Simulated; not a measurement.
# Nb3Te3As, space group P6_3/m: a conversion between chain and input file

Program: the DFT code, driven from Python.

`input.yaml`
```yaml
crystal:
  lattice:
    - [10.522697, 0.0, 0.0]
    - [-5.261348, 9.112922, 0.0]
    - [0.0, 0.0, 3.582944]
  atoms:
    - { symbol: Nb, position: [0.620648, 0.124759, 0.75] }
    - { symbol: Nb, position: [0.50411, 0.379352, 0.75] }
    - { symbol: Nb, position: [0.379352, 0.875241, 0.25] }
    - { symbol: Nb, position: [0.875241, 0.49589, 0.75] }
    - { symbol: Nb, position: [0.49589, 0.620648, 0.25] }
    - { symbol: Nb, position: [0.124759, 0.50411, 0.25] }
    - { symbol: Te, position: [0.721823, 0.669864, 0.75] }
    - { symbol: Te, position: [0.278177, 0.330136, 0.25] }
    - { symbol: Te, position: [0.669864, 0.948041, 0.25] }
    - { symbol: Te, position: [0.948041, 0.278177, 0.75] }
    - { symbol: Te, position: [0.051959, 0.721823, 0.25] }
    - { symbol: Te, position: [0.330136, 0.051959, 0.75] }
    - { symbol: As, position: [0.333333, 0.666667, 0.75] }
    - { symbol: As, position: [0.666667, 0.333333, 0.25] }
kpoints:
  mp_grid: { grid: [3, 3, 7] }
hamiltonian:
  xc: pbe
scf:
  occupations: { method: cold, width: 0.15 }
basis:
  ecutwfc: "470 eV"
output:
  stress: true
  eigenvalues: true
```

Run as a notebook:

**Cell 1**
```python
import dft as az
```

**Cell 2**
```python
model = az.Calculation.from_yaml("input.yaml")
print(model.to_python())
```
Output:
```text
(
    az.Lattice.of(((10.522697, 0.0, 0.0), (-5.261348, 9.112922, 0.0), (0.0, 0.0, 3.582944)))
    .atom("Nb", (0.620648, 0.124759, 0.75))
    .atom("Nb", (0.50411, 0.379352, 0.75))
    .atom("Nb", (0.379352, 0.875241, 0.25))
    .atom("Nb", (0.875241, 0.49589, 0.75))
    .atom("Nb", (0.49589, 0.620648, 0.25))
    .atom("Nb", (0.124759, 0.50411, 0.25))
    .atom("Te", (0.721823, 0.669864, 0.75))
    .atom("Te", (0.278177, 0.330136, 0.25))
    .atom("Te", (0.669864, 0.948041, 0.25))
    .atom("Te", (0.948041, 0.278177, 0.75))
    .atom("Te", (0.051959, 0.721823, 0.25))
    .atom("Te", (0.330136, 0.051959, 0.75))
    .atom("As", (0.333333, 0.666667, 0.75))
    .atom("As", (0.666667, 0.333333, 0.25))
    .calculation()
    .basis(cutoff=470.0)
    .kpoints(3, 3, 7)
    .functional("pbe")
    .occupations(method="cold", width=0.15)
    .stress()
    .band_table(publish=True)
)
```

The input is only written out: it wasn't run, and its settings aren't tested. The structure comes from a database and needn't be a stable phase.

The run behind this (14 atoms in its input) needed 0.6 s of wall time on one thread of Intel Xeon Platinum 8375C (Ice Lake). The host was shared, and the program was a development build.
